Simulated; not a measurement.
**ZrO2: properties at the relaxed cell**

The task, for ZrO2: compare with the cell as listed and compute the optical spectrum.

Program: an electronic-structure code. Level of theory: DFT r2SCAN, scalar-relativistic, plane waves, PAW. These are calculated values, not measurements.

## Step 1: The starting structure

It takes space group Pbca (No. 61, orthorhombic). The conventional cell has a = 5.099 Å, b = 10.093 Å, c = 5.270 Å, α = 90.00°, β = 90.00°, γ = 90.00°. Zr (site symmetry 1) has 7 O at 2.05 to 2.23 Å in its first shell of neighbours. O (site symmetry 1) has 3 Zr at 2.05 to 2.19 Å in its first shell of neighbours. O (site symmetry 1) is surrounded by 4 Zr at 2.16 to 2.23 Å.

Structure file:

```
CELL_PARAMETERS angstrom
5.09929 0.00000 0.00000
0.00000 10.09258 0.00000
0.00000 0.00000 5.27019
ATOMIC_POSITIONS crystal
Zr 0.75300 0.38444 0.96588
Zr 0.24700 0.88444 0.53412
Zr 0.74700 0.61556 0.46588
Zr 0.25300 0.11556 0.03412
Zr 0.24700 0.61556 0.03412
Zr 0.75300 0.11556 0.46588
Zr 0.25300 0.38444 0.53412
Zr 0.74700 0.88444 0.96588
O 0.62759 0.28959 0.62581
O 0.37241 0.78959 0.87419
O 0.87241 0.71041 0.12581
O 0.12759 0.21041 0.37419
O 0.37241 0.71041 0.37419
O 0.62759 0.21041 0.12581
O 0.12759 0.28959 0.87419
O 0.87241 0.78959 0.62581
O 0.99778 0.47780 0.26119
O 0.00222 0.97780 0.23881
O 0.50222 0.52220 0.76119
O 0.49778 0.02220 0.73881
O 0.00222 0.52220 0.73881
O 0.99778 0.02220 0.76119
O 0.49778 0.47780 0.23881
O 0.50222 0.97780 0.26119
```

It goes back to an entry of the Materials Project, which need not be the stable form.

This cell was relaxed beforehand with the same method: volume 11.30 Å³/atom, gap on the mesh 4.30 eV.

## Step 2: Back to the database's cell

input.yaml reads:

```yaml
crystal:
  lattice:
    - [5.09812992, 0.0, 0.0]
    - [0.0, 10.09309041, 0.0]
    - [0.0, 0.0, 5.2714405]
  atoms:
    - { symbol: Zr, position: [0.75305001, 0.38445084, 0.96589942] }
    - { symbol: Zr, position: [0.24694999, 0.88445084, 0.53410058] }
    - { symbol: Zr, position: [0.74694999, 0.61554916, 0.46589942] }
    - { symbol: Zr, position: [0.25305001, 0.11554916, 0.03410058] }
    - { symbol: Zr, position: [0.24694999, 0.61554916, 0.03410058] }
    - { symbol: Zr, position: [0.75305001, 0.11554916, 0.46589942] }
    - { symbol: Zr, position: [0.25305001, 0.38445084, 0.53410058] }
    - { symbol: Zr, position: [0.74694999, 0.88445084, 0.96589942] }
    - { symbol: O, position: [0.62780946, 0.28992049, 0.62528853] }
    - { symbol: O, position: [0.37219054, 0.78992049, 0.87471147] }
    - { symbol: O, position: [0.87219054, 0.71007951, 0.12528853] }
    - { symbol: O, position: [0.12780946, 0.21007951, 0.37471147] }
    - { symbol: O, position: [0.37219054, 0.71007951, 0.37471147] }
    - { symbol: O, position: [0.62780946, 0.21007951, 0.12528853] }
    - { symbol: O, position: [0.12780946, 0.28992049, 0.87471147] }
    - { symbol: O, position: [0.87219054, 0.78992049, 0.62528853] }
    - { symbol: O, position: [0.99745835, 0.47759205, 0.26122845] }
    - { symbol: O, position: [0.00254165, 0.97759205, 0.23877155] }
    - { symbol: O, position: [0.50254165, 0.52240795, 0.76122845] }
    - { symbol: O, position: [0.49745835, 0.02240795, 0.73877155] }
    - { symbol: O, position: [0.00254165, 0.52240795, 0.73877155] }
    - { symbol: O, position: [0.99745835, 0.02240795, 0.76122845] }
    - { symbol: O, position: [0.49745835, 0.47759205, 0.23877155] }
    - { symbol: O, position: [0.50254165, 0.97759205, 0.26122845] }
basis:
  ecutwfc: 500
kpoints:
  mp_grid: { grid: [6, 4, 4] }
hamiltonian:
  xc: r2scan
scf:
  occupations: { method: gaussian, width: 0.02 }
output:
  forces: true
  stress: true
  eigenvalues: true
  populations: true
```

Started as:

```console
$ dft run input.yaml --threads 4 --pin off --max-ram 10240MiB --backend cpu --events-out ev --progress --plain --runs-dir out
```

Log (excerpt; [...] marks lines left out):

```text
[...]
SCF converged after 8 iterations
Free energy (F): -42705.498373 eV
[...]
E sigma→0 (E₀):  -42705.498373 eV
Fermi energy:    12.912320 eV
[...]
--- Forces (eV/Å), atoms counted from 1 ---
  atom   1  Zr    -0.00926136    -0.00399969    -0.00562707
  atom   2  Zr     0.00926136    -0.00399969     0.00562707
  atom   3  Zr     0.00926136     0.00399969    -0.00562707
  atom   4  Zr    -0.00926136     0.00399969     0.00562707
  atom   5  Zr     0.00926136     0.00399969     0.00562707
  atom   6  Zr    -0.00926136     0.00399969    -0.00562707
  atom   7  Zr    -0.00926136    -0.00399969     0.00562707
  atom   8  Zr     0.00926136    -0.00399969    -0.00562707
[...]
--- Stress (GPa, compression-positive) ---
       -0.029408       0.000000       0.000000
        0.000000      -0.169160       0.000000
        0.000000       0.000000      -0.157003
  P = ⅓ Tr σ = -0.1185 GPa (-1.185 kbar)
--- Band table (eV; the first three rows and the last of 36) ---
[...]
--- Löwdin populations: 24 sites ---
  site symbol       q [e]
     0     Zr     10.4568
     1     Zr     10.4568
     2     Zr     10.4568
     3     Zr     10.4568
     4     Zr     10.4568
     5     Zr     10.4568
     6     Zr     10.4568
     7     Zr     10.4568
     8      O      6.7212
     9      O      6.7212
    10      O      6.7212
    11      O      6.7212
    12      O      6.7212
    13      O      6.7212
    14      O      6.7212
    15      O      6.7212
    16      O      6.7174
    17      O      6.7174
    18      O      6.7174
    19      O      6.7174
    20      O      6.7174
    21      O      6.7174
    22      O      6.7174
    23      O      6.7174
  spilling = 0.004357 (of n_electrons = 192.000000)
```

Wall time 31 s (4 threads of Intel Xeon 6975P-C (Granite Rapids), shared host); peak memory 2.3 GiB.

Per atom:

| atom | Löwdin electrons |
| --- | --- |
| Zr1 | 10.46 |
| Zr2 | 10.46 |
| Zr3 | 10.46 |
| Zr4 | 10.46 |
| Zr5 | 10.46 |
| Zr6 | 10.46 |
| Zr7 | 10.46 |
| Zr8 | 10.46 |
| O9 | 6.72 |
| O10 | 6.72 |
| O11 | 6.72 |
| O12 | 6.72 |
| O13 | 6.72 |
| O14 | 6.72 |
| O15 | 6.72 |
| O16 | 6.72 |
| O17 | 6.72 |
| O18 | 6.72 |
| O19 | 6.72 |
| O20 | 6.72 |
| O21 | 6.72 |
| O22 | 6.72 |
| O23 | 6.72 |
| O24 | 6.72 |

The Löwdin counts miss 0.84 of the 192 electrons, which the atomic orbitals do not span, so they are no charges.

## Step 3: Atoms relaxed in the listed cell

input.yaml, as its differences from that of step 2:

```diff
@@ -42,2 +42,9 @@
   eigenvalues: true
-  populations: true
+  write_density: true
+  write_potential: true
+  elf: true
+  volumetric_format: npy
+relax:
+  adjacent_minimum: "off"
+  f_tol: 0.01
+  max_steps: 40
```

Started as:

```console
$ dft run input.yaml --threads 4 --pin off --max-ram 10240MiB --backend cpu --events-out ev --progress --plain --runs-dir out
```

Log:

```text
[... 54 lines left out ...]
SCF 3 converged in 2 iterations: F = -42705.498775 eV  dr2 = 2.74e-9
SCF converged after 2 iterations
Free energy (F): -42705.498775 eV
Harris-Foulkes:  -42705.498775 eV  (|F-HF|=4.87e-10)
Internal energy: -42705.498775 eV  (E = F + TS)
E sigma→0 (E₀):  -42705.498775 eV
Fermi energy:    12.915799 eV
--- Per-component energies (eV) ---
  E_band       = -758.477505
  E_kinetic    = 5510.586834
  E_local      = -9408.347419  (includes V_loc(G=0)·N_el)
  E_nonlocal   = 1356.287834
  E_hartree    = 3103.497917
  E_xc         = -2443.148266
  E_vxc        = -3408.974815  (∫ρ·V_xc dr)
  E_paw        = -26316.547151  (= ΣΔE_a)
  E_vpaw       = -1222.449435  (= ΣTr[D̂ρ^β])
  E_aug_tail   = 0.016811  (compensation charges beyond the density's cutoff)
  E_vtau       = 207.407224  (kinetic-family band-sum trace: ∫τ·v_τ [+ j·A + Jᵃ·Aᵃ] dr)
  E_ewald      = -14506.016347
  E_core_change = -1.828988  (= ΣΔE_core)
  E_smearing   = -0.000000  (= −TS)
  E_closure    = -0.000000  (closes the sum)
  Σ components = -42705.498775   (vs F -42705.498775, Δ=0.00e0)
--- Forces (eV/Å), atoms counted from 1 ---
  atom   1  Zr    -0.00816688    -0.00988581    -0.00866388
  atom   2  Zr     0.00816688    -0.00988581     0.00866388
  atom   3  Zr     0.00816688     0.00988581    -0.00866388
  atom   4  Zr    -0.00816688     0.00988581     0.00866388
  atom   5  Zr     0.00816688     0.00988581     0.00866388
  atom   6  Zr    -0.00816688     0.00988581    -0.00866388
  atom   7  Zr    -0.00816688    -0.00988581     0.00866388
  atom   8  Zr     0.00816688    -0.00988581    -0.00866388
  atom   9  O      0.00443838    -0.00471637     0.00109662
  atom  10  O     -0.00443838    -0.00471637    -0.00109662
  atom  11  O     -0.00443838     0.00471637     0.00109662
  atom  12  O      0.00443838     0.00471637    -0.00109662
  atom  13  O     -0.00443838     0.00471637    -0.00109662
  atom  14  O      0.00443838     0.00471637     0.00109662
  atom  15  O      0.00443838    -0.00471637    -0.00109662
  atom  16  O     -0.00443838    -0.00471637     0.00109662
  atom  17  O      0.00495464     0.00723383    -0.00485483
  atom  18  O     -0.00495464     0.00723383     0.00485483
  atom  19  O     -0.00495464    -0.00723383    -0.00485483
  atom  20  O      0.00495464    -0.00723383     0.00485483
  atom  21  O     -0.00495464    -0.00723383     0.00485483
  atom  22  O      0.00495464    -0.00723383    -0.00485483
  atom  23  O      0.00495464     0.00723383     0.00485483
  atom  24  O     -0.00495464     0.00723383    -0.00485483
  max |Σ_I F_I| component: 5.20e-18 eV/Å
--- Stress (GPa, compression-positive) ---
        0.025477       0.000000       0.000000
        0.000000      -0.103883       0.000000
        0.000000       0.000000      -0.108504
  P = ⅓ Tr σ = -0.0623 GPa (-0.623 kbar)
--- Band table (eV; the first three rows and the last of 36) ---
  k-point 0: bands = ["-38.2285", "-38.2086", "-38.1828", "-38.1632", "-38.1628", "-38.1626", "-38.1600", "-38.1596", "-16.1358", "-16.1314", "-16.1300", "-15.9846", "-15.9558", "-15.8503", "-15.7736", "-15.7469", "-15.7439", "-15.6604", "-15.6512", "-15.6092", "-15.5514", "-15.5499", "-15.5448", "-15.5378", "-15.5233", "-15.4903", "-15.4840", "-15.4450", "-15.4266", "-15.3836", "-15.3626", "-15.3525", "-7.8181", "-7.1734", "-6.8016", "-6.6305", "-6.5525", "-6.5250", "-6.4854", "-6.3718", "-6.2693", "-6.0161", "-5.9132", "-5.8763", "-5.8017", "-5.8011", "-5.6781", "-5.5268", "5.7252", "5.8295", "5.8595", "5.9750", "5.9936", "6.1585", "6.2831", "6.4041", "6.6571", "6.7127", "6.8991", "7.2294", "7.2644", "7.4452", "7.5615", "7.6351", "7.7120", "7.7573", "7.8277", "8.0065", "8.1350", "8.4311", "8.6018", "8.6310", "8.6802", "8.8234", "8.8913", "8.9418", "9.0209", "9.1103", "9.2098", "9.3607", "9.4368", "9.6764", "9.7060", "9.8440", "9.8906", "9.9482", "9.9495", "10.0805", "10.0807", "10.2237", "10.4208", "10.5163", "10.5936", "10.6727", "10.7510", "10.7661", "15.1769", "15.6879", "15.7631", "15.8343", "15.9525", "15.9973", "16.2149", "16.2242", "16.2699", "16.4967", "16.5016", "16.6380", "16.7281", "17.0191", "17.0377", "17.1884", "17.3016", "17.3345", "17.7785", "17.9076", "17.9256", "18.0390", "18.0391", "18.0638"]
  k-point 1: bands = ["-38.2201", "-38.2035", "-38.1840", "-38.1773", "-38.1647", "-38.1616", "-38.1589", "-38.1578", "-16.0919", "-16.0673", "-16.0446", "-15.9518", "-15.9327", "-15.9275", "-15.8041", "-15.7989", "-15.7581", "-15.6830", "-15.6816", "-15.5919", "-15.5590", "-15.5547", "-15.5450", "-15.5327", "-15.5045", "-15.4994", "-15.4768", "-15.4553", "-15.4433", "-15.4043", "-15.3972", "-15.3742", "-7.5515", "-7.1215", "-6.7188", "-6.6635", "-6.5364", "-6.5073", "-6.4700", "-6.3632", "-6.2185", "-6.0221", "-5.9994", "-5.9596", "-5.8141", "-5.8118", "-5.7937", "-5.6657", "5.9607", "5.9825", "5.9846", "6.0865", "6.0996", "6.3685", "6.4492", "6.4604", "6.6911", "6.8429", "7.0722", "7.1618", "7.2894", "7.3357", "7.4015", "7.6570", "7.6721", "7.7254", "7.8631", "8.0121", "8.2392", "8.2698", "8.3974", "8.5427", "8.6338", "8.6935", "8.8172", "8.9515", "8.9790", "9.0845", "9.1312", "9.2520", "9.4485", "9.4928", "9.5543", "9.6764", "9.7572", "9.7966", "10.1339", "10.1470", "10.1955", "10.2414", "10.2806", "10.3290", "10.4525", "10.5084", "10.6047", "10.6086", "15.2926", "15.7145", "15.7287", "15.8866", "15.9134", "16.1035", "16.1453", "16.1795", "16.2503", "16.4014", "16.5017", "16.7138", "16.7284", "16.9405", "16.9823", "17.0066", "17.1613", "17.2425", "17.3594", "17.6073", "18.0646", "18.0925", "18.1133", "18.5748"]
  k-point 2: bands = ["-38.1994", "-38.1994", "-38.1921", "-38.1921", "-38.1648", "-38.1648", "-38.1576", "-38.1576", "-16.0298", "-16.0298", "-15.9218", "-15.9218", "-15.8682", "-15.8682", "-15.8135", "-15.8135", "-15.7987", "-15.7987", "-15.7538", "-15.7538", "-15.5849", "-15.5849", "-15.5387", "-15.5387", "-15.4818", "-15.4818", "-15.4398", "-15.4398", "-15.4382", "-15.4382", "-15.3981", "-15.3981", "-6.9567", "-6.9567", "-6.9313", "-6.9313", "-6.4573", "-6.4573", "-6.4220", "-6.4220", "-6.0668", "-6.0668", "-6.0313", "-6.0313", "-5.8929", "-5.8929", "-5.8381", "-5.8381", "6.1207", "6.1207", "6.1827", "6.1827", "6.5560", "6.5560", "6.6223", "6.6223", "6.8886", "6.8886", "6.9019", "6.9019", "7.2782", "7.2782", "7.4779", "7.4779", "7.7935", "7.7935", "7.9963", "7.9963", "8.0263", "8.0263", "8.4180", "8.4180", "8.6920", "8.6920", "8.7814", "8.7814", "8.7814", "8.7814", "9.0621", "9.0621", "9.4965", "9.4965", "9.5690", "9.5690", "9.7373", "9.7373", "9.9901", "9.9901", "10.1188", "10.1188", "10.3228", "10.3228", "10.3811", "10.3811", "10.4898", "10.4898", "15.5992", "15.5992", "15.9314", "15.9314", "15.9810", "15.9810", "16.1101", "16.1101", "16.2656", "16.2656", "16.4082", "16.4082", "16.7273", "16.7273", "17.0650", "17.0650", "17.0842", "17.0842", "17.4555", "17.4555", "18.1578", "18.1578", "18.6017", "18.6017"]
  k-point 35: bands = ["-38.1786", "-38.1786", "-38.1786", "-38.1786", "-38.1783", "-38.1783", "-38.1783", "-38.1783", "-16.0398", "-16.0398", "-16.0398", "-16.0398", "-16.0289", "-16.0289", "-16.0289", "-16.0289", "-15.5554", "-15.5554", "-15.5554", "-15.5554", "-15.5418", "-15.5418", "-15.5418", "-15.5418", "-15.4336", "-15.4336", "-15.4336", "-15.4336", "-15.4229", "-15.4229", "-15.4229", "-15.4229", "-6.9085", "-6.9085", "-6.9085", "-6.9085", "-6.7414", "-6.7414", "-6.7414", "-6.7414", "-5.8681", "-5.8681", "-5.8681", "-5.8681", "-5.7762", "-5.7762", "-5.7762", "-5.7762", "6.6758", "6.6758", "6.6758", "6.6758", "6.7199", "6.7199", "6.7199", "6.7199", "6.8585", "6.8585", "6.8585", "6.8585", "7.4422", "7.4422", "7.4422", "7.4422", "8.0067", "8.0067", "8.0067", "8.0067", "8.1441", "8.1441", "8.1441", "8.1441", "8.5756", "8.5756", "8.5756", "8.5756", "8.8319", "8.8319", "8.8319", "8.8319", "9.5152", "9.5152", "9.5152", "9.5152", "9.5171", "9.5171", "9.5171", "9.5171", "10.0335", "10.0335", "10.0335", "10.0335", "10.1568", "10.1568", "10.1568", "10.1568", "15.5858", "15.5858", "15.5858", "15.5858", "15.8532", "15.8532", "15.8532", "15.8532", "16.5048", "16.5048", "16.5048", "16.5048", "16.7715", "16.7715", "16.7715", "16.7715", "17.5958", "17.5958", "17.5958", "17.5958", "17.8073", "17.8073", "17.8073", "17.8073"]
--- Relaxed structure (2 steps of the walk, 2 accepted, 0 SCFs on fresh bases) ---
  F+E_penalty+E_count = -42705.49877490 eV   max|allowed force component| = 9.880e-3 eV/Å
  atoms:
    - { symbol: Zr, position: [0.7531229372924919, 0.3844596472332938, 0.9659483373371194] }
    - { symbol: Zr, position: [0.2468770627075081, 0.8844596472332937, 0.5340516626628807] }
    - { symbol: Zr, position: [0.7468770627075081, 0.6155403527667063, 0.4659483373371193] }
    - { symbol: Zr, position: [0.2531229372924919, 0.11554035276670625, 0.03405166266288073] }
    - { symbol: Zr, position: [0.2468770627075081, 0.6155403527667063, 0.03405166266288073] }
    - { symbol: Zr, position: [0.7531229372924919, 0.11554035276670625, 0.4659483373371193] }
    - { symbol: Zr, position: [0.2531229372924919, 0.3844596472332938, 0.5340516626628807] }
    - { symbol: Zr, position: [0.7468770627075081, 0.8844596472332937, 0.9659483373371194] }
    - { symbol: O, position: [0.6277330898236074, 0.28968467779645896, 0.625710854465004] }
    - { symbol: O, position: [0.3722669101763927, 0.7896846777964589, 0.8742891455349961] }
    - { symbol: O, position: [0.8722669101763927, 0.7103153222035411, 0.12571085446500405] }
    - { symbol: O, position: [0.12773308982360737, 0.21031532220354102, 0.37428914553499604] }
    - { symbol: O, position: [0.3722669101763927, 0.7103153222035411, 0.37428914553499604] }
    - { symbol: O, position: [0.6277330898236074, 0.21031532220354102, 0.12571085446500405] }
    - { symbol: O, position: [0.12773308982360737, 0.28968467779645896, 0.8742891455349961] }
    - { symbol: O, position: [0.8722669101763927, 0.7896846777964589, 0.625710854465004] }
    - { symbol: O, position: [0.9976021241164204, 0.477715628542189, 0.26128871088438677] }
    - { symbol: O, position: [0.0023978758835797934, 0.9777156285421891, 0.23871128911561326] }
    - { symbol: O, position: [0.5023978758835798, 0.5222843714578109, 0.7612887108843868] }
    - { symbol: O, position: [0.49760212411642013, 0.02228437145781095, 0.7387112891156135] }
    - { symbol: O, position: [0.0023978758835797934, 0.5222843714578109, 0.7387112891156135] }
    - { symbol: O, position: [0.9976021241164204, 0.02228437145781095, 0.7612887108843868] }
    - { symbol: O, position: [0.49760212411642013, 0.477715628542189, 0.23871128911561326] }
    - { symbol: O, position: [0.5023978758835798, 0.9777156285421891, 0.26128871088438677] }
```

Run time: 83 s. Hardware: 4 threads of Intel Xeon 6975P-C (Granite Rapids), shared host; peak memory 2.8 GiB.

Density in a lattice plane of the grid's cell (edges 10.09 and 5.27 Å, at 0.002 of the third edge), which holds O.

Ten even steps from ' ' (0.07 e/Å³) to '@' (5.78 e/Å³):
```
....        ..::..                              
@@@@::        ..      ::####::                ::
##%%::                ::@@@@::        ..      ..
  ..                    ....        ..::..      
                                                
        ..::..        ....                    ..
##..      ..        ::@@@@::                ::%%
@@::                ::####::      ..        ::@@
..                              ..::..        ..
                                                
```
Columns run along the first of these edges and rows up along the second, over one cell in 24 and 10 even steps from the bottom left corner. Atoms in the plane (fractional): O at (0.48, 0.26), O at (0.98, 0.24), O at (0.52, 0.74), O at (0.02, 0.76).

ELF in the same plane.

Ten even steps from '0' (0.03) to '9' (0.82):
```
896106998204884000000016
779504898229889400242049
889500343049779504897229
884000000015896106998203
000047620000000002674000
840289960169851000000048
892289840597794024200598
794034300498892189840597
851000000048830289960169
000002674000000047620000
```
Columns run along the first of these edges and rows up along the second, over one cell in 24 and 10 even steps from the bottom left corner. Atoms in the plane (fractional): O at (0.48, 0.26), O at (0.98, 0.24), O at (0.52, 0.74), O at (0.02, 0.76).

Both are smooth fields of the valence electrons: close to the nuclei they are not physical.

Outside the cores ELF peaks at 0.84 in the shell around O, 0.6 Å from O.

[end of part 1 of 2]
